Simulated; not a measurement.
# AlAg: lattice vibrations and screening, part 4 of 4

This session takes AlAg and sets out to find the equilibrium cell, relax to small forces and stress, compute the phonons at Γ and, if it has a gap, its response to an electric field and read the electric field gradients at the nuclei.

DFT LDA, scalar-relativistic, plane waves, PAW. The steps go on from the part before.

## (6) Zone-centre modes

input.yaml

```yaml
crystal:
  lattice:
    - [1.4472667413, 0.8355798427, 8.7183498082]
    - [-1.4472667413, 0.8355798427, 8.7183498082]
    - [0.0, -1.6711596854, 8.7183498082]
  atoms:
    - { symbol: Al, position: [0.3756812367, 0.3756812367, 0.3756812367] }
    - { symbol: Al, position: [0.6243187633, 0.6243187633, 0.6243187633] }
    - { symbol: Ag, position: [0.8774487187, 0.8774487187, 0.8774487187] }
    - { symbol: Ag, position: [0.1225512813, 0.1225512813, 0.1225512813] }
basis:
  ecutwfc: 420
kpoints:
  mp_grid: { grid: [18, 18, 18] }
hamiltonian:
  xc: lda
scf:
  occupations: { method: fermi_dirac, width: 0.15 }
output:
  eigenvalues: true
phonons:
  method: dfpt
  eigenvectors: true
```

The run is started by

```
$ dft run input.yaml --threads 1 --pin off --max-ram 3072MiB --backend cpu --events-out ev --progress --plain --runs-dir out
```

Standard output:

```text
Warning: RAYON_NUM_THREADS=1 ignored (pool sized by the plan → 1); use --threads N
band count auto-derived: 28 (N_el = 44.0; filled up to band 22; 27 by the electrons, moments and atoms)
Engine: dft, aarch64-unknown-linux-gnu
Pseudopotentials: kind: paw
Pseudopotential: Al, paw, valence charge 3, recommended cutoff 420 eV (normal), Al.paw
Pseudopotential: Ag, paw, valence charge 19, recommended cutoff 420 eV (normal), Ag.paw
Functional definition: SPW92
  exchange = slater_x
  correlation = pw_c
Crystal: 4 atoms, lattice volume = 63.259 Å³
Basis set: ecut = 420 eV, 1235 PW (Γ), exchange–correlation on 120×120×120 points (8 copies of the dense FFT grid, shifted against one another)
Bands: 28, of which v1, the nominal top of the filled ones, is band 22 counted from 1 (21 counted from 0)
Symmetry: 12 space group operations
k-points: 1550 of 5832 (irreducible under 2 space group operations, time reversal used)
Non-local potential: Al, projectors of the file, l = 0: 2, l = 1: 2, l = 2: 1
Non-local potential: Ag, projectors of the file, l = 0: 3, l = 1: 2, l = 2: 2, l = 3: 1
PAW form: soft (Blöchl's): semilocal exchange-correlation on the pseudo side does not see the compensation charge
PAW frozen core: Al, regenerated for the run's functional, and the local potential with it (the file was generated under x = pbe(κ = 0.804, μ = 0.2195149727645171), c = pbe(β = 0.06672455060314922))
PAW frozen core: Ag, regenerated for the run's functional, and the local potential with it (the file was generated under x = pbe(κ = 0.804, μ = 0.2195149727645171), c = pbe(β = 0.06672455060314922))
PAW one-centre angular grid: Al, 110 points (default); XC on 64 Gauss nodes
PAW one-centre angular grid: Ag, 590 points (default); XC on 64 Gauss nodes
Initial density: superposition of atomic densities (neutral atoms: chi_scale 0, normalization atom), corrected by the library's trained network
Initial wavefunctions: pseudopotential atomic-orbital guess
Functional: x = slater, c = lda
SCF iter   1: F=—  HF=-15942.412681 eV  |F-HF|=—  |Δ(HF+E_count)|=         —  Δρ=9.55e-3  dr2=9.60e-2  ethr=1.77e-3  ⟨swp⟩=5.6  Hψ=174833  notcnv=0  defer=69
preconditioner: auto → Kerker (q_TF=auto, 2.568 Å⁻¹)  [metal: Δε(μ)=0.003 eV  Ē_g=9.385 eV  σ=0.150 eV  W_gap=0.00  n_scr=18 (ndim 8)  ℏωp=24.7 eV  f_vac=0.000  D(μ)=1.23/eV (n_scr^D=4)]
SCF iter   2: F=—  HF=-15942.398336 eV  |F-HF|=—  |Δ(HF+E_count)|=   1.43e-2  Δρ=3.93e-3  dr2=4.67e-2  ethr=2.18e-4  ⟨swp⟩=1.8  Hψ=70325  notcnv=0  defer=68
SCF iter   3: F=—  HF=-15942.393556 eV  |F-HF|=—  |Δ(HF+E_count)|=   4.78e-3  Δρ=1.76e-3  dr2=1.58e-2  ethr=1.06e-4  ⟨swp⟩=1.0  Hψ=43080  notcnv=0  defer=68
SCF iter   4: F=—  HF=-15942.391394 eV  |F-HF|=—  |Δ(HF+E_count)|=   2.16e-3  Δρ=4.41e-4  dr2=1.89e-4  ethr=3.60e-5  ⟨swp⟩=1.4  Hψ=43733  notcnv=0  defer=68
SCF iter   5: F=—  HF=-15942.391395 eV  |F-HF|=—  |Δ(HF+E_count)|=   2.89e-7  Δρ=9.68e-5  dr2=4.79e-6  ethr=4.30e-7  ⟨swp⟩=2.3  Hψ=60345  notcnv=0  defer=68
SCF iter   6: F=—  HF=-15942.391393 eV  |F-HF|=—  |Δ(HF+E_count)|=   1.79e-6  Δρ=2.69e-5  dr2=8.34e-7  ethr=1.09e-8  ⟨swp⟩=2.0  Hψ=61010  notcnv=0  defer=68
SCF iter   7: F=—  HF=-15942.391403 eV  |F-HF|=—  |Δ(HF+E_count)|=   1.03e-5  Δρ=3.99e-6  dr2=1.08e-8  ethr=1.90e-9  ⟨swp⟩=2.3  Hψ=63483  notcnv=0  defer=74
SCF iter   8: F=—  HF=-15942.391403 eV  |F-HF|=—  |Δ(HF+E_count)|=   3.43e-9  Δρ=7.85e-7  dr2=4.18e-10  ethr=2.46e-11  ⟨swp⟩=1.9  Hψ=53788  notcnv=0  defer=76
SCF iter   9: F=—  HF=-15942.391403 eV  |F-HF|=—  |Δ(HF+E_count)|=  1.20e-10  Δρ=2.38e-7  dr2=3.96e-11  ethr=1.00e-12  ⟨swp⟩=2.1  Hψ=63519  notcnv=0  defer=76
SCF iter  10: F=-15942.391403 eV  HF=-15942.391403 eV  |F-HF|=0.00e0  |Δ(HF+E_count)|=  5.46e-12  Δρ=5.52e-8  dr2=1.63e-12  ethr=1.00e-12  ⟨swp⟩=6.1  Hψ=179720  notcnv=0
SCF 1 converged in 10 iterations: F = -15942.391403 eV  dr2 = 1.63e-12
DFPT response loops at Γ: preconditioner auto → Kerker (q_TF=auto, 2.568 Å⁻¹) (partly filled bands, converged f_vac=0.000); β = 1.00, the filter's whole step (`scf.mixing.beta` (0.50) is not read by the response loops under this deck's `scf.mixing.preconditioner`; to damp them name `kerker` or `kerker_dos`, under which they read `scf.mixing.beta`, and type it under 1.00, their step now; both keys bind the ground state too); Broyden in place of MSR1
the run's response loops start from zero, take more passes and end by a threshold: the memory limit or budget leaves too little room for the subspace of the ground state's own states beside the solves, or none could be made (phonons.method)
```

Wall time 27 min (1 thread of Arm Neoverse V1, shared host).

The run hit its time limit, so its numbers aren't used.

## (7) Electric field gradients at the nuclei

input.yaml: that of step 6 with these lines changed.

```diff
@@ -19,5 +19,11 @@
 output:
+  forces: true
+  stress: true
   eigenvalues: true
-phonons:
-  method: dfpt
-  eigenvectors: true
+  efg: {}
+checkpoint:
+  read: start.run
+  write: ck
+  compress: false
+  write_wavefunctions: false
+  write_every: 100000
```

The run is started by

```
$ dft run input.yaml --threads 1 --pin off --max-ram 3072MiB --backend cpu --events-out ev --progress --plain --runs-dir out
```

Standard output, cut to the lines that bear on the results:

```text
Warning: RAYON_NUM_THREADS=1 ignored (pool sized by the plan → 1); use --threads N
[...]
band count auto-derived: 28 (N_el = 44.0; filled up to band 22; 27 by the electrons, moments and atoms)
Ag: output.efg is read without spin–orbit coupling, which moves field gradients at and beside such atoms by some per cent and up to a factor of two; PAW files take it under magnetization.noncollinear and magnetization.spin_orbit
[...]
Pseudopotentials: kind: paw
[...]
  atom   2  Al V_zz =    -1.156347   η = 0.0000   by run symmetry: allowed
            electrostatic potential = -1235.555010 V   contact ρ = none
  atom   3  Ag V_zz =    -0.041415   η = 0.0000   by run symmetry: allowed
            electrostatic potential = -7479.193889 V   contact ρ = none
  atom   4  Ag V_zz =    -0.041415   η = 0.0000   by run symmetry: allowed
            electrostatic potential = -7479.193889 V   contact ρ = none
--- Band table (eV; the first three rows and the last of 580) ---
[... band rows left out ...]
[...]
```

Wall time 36 s (1 thread of Arm Neoverse V1, shared host); peak memory 0.9 GiB.

One row a distinct site:

| atom | V_zz (10²¹ V/m²) | η |
| --- | --- | --- |
| Al1 | -1.16 | 0.00 |
| Ag3 | -0.041 | 0.00 |

## (8) What came out

What follows sums up all 4 parts. Changes of volume or cell count from the first structure of part 1.

```
                                                               quantity                                                                        value
                                            relaxed cell (conventional)  a = 2.895 Å, b = 2.895 Å, c = 26.155 Å, α = 90.00°, β = 90.00°, γ = 120.00°
                                                   space group (0.01 Å)                                                               R-3m (No. 166)
                                                                 volume                                                                15.81 Å³/atom
formation energy (elements from runs with the same settings, not shown)                                                                -0.07 eV/atom
                                                  largest V_zz, in size                                                        1.16 ×10²¹ V/m² at Al
```

**Reading.** The relaxed volume is 7.9 % smaller than at the start. 1 run did not end normally (timeout), so the aim is met only in part. Al1 feels the strongest gradient, -1.16 ×10²¹ V/m². η is zero at all sites: each lies on an axis of threefold or higher symmetry, or has no gradient. Spin-orbit coupling is left out, which matters for gradients at heavy nuclei. For a metal these values are sensitive to the k mesh.
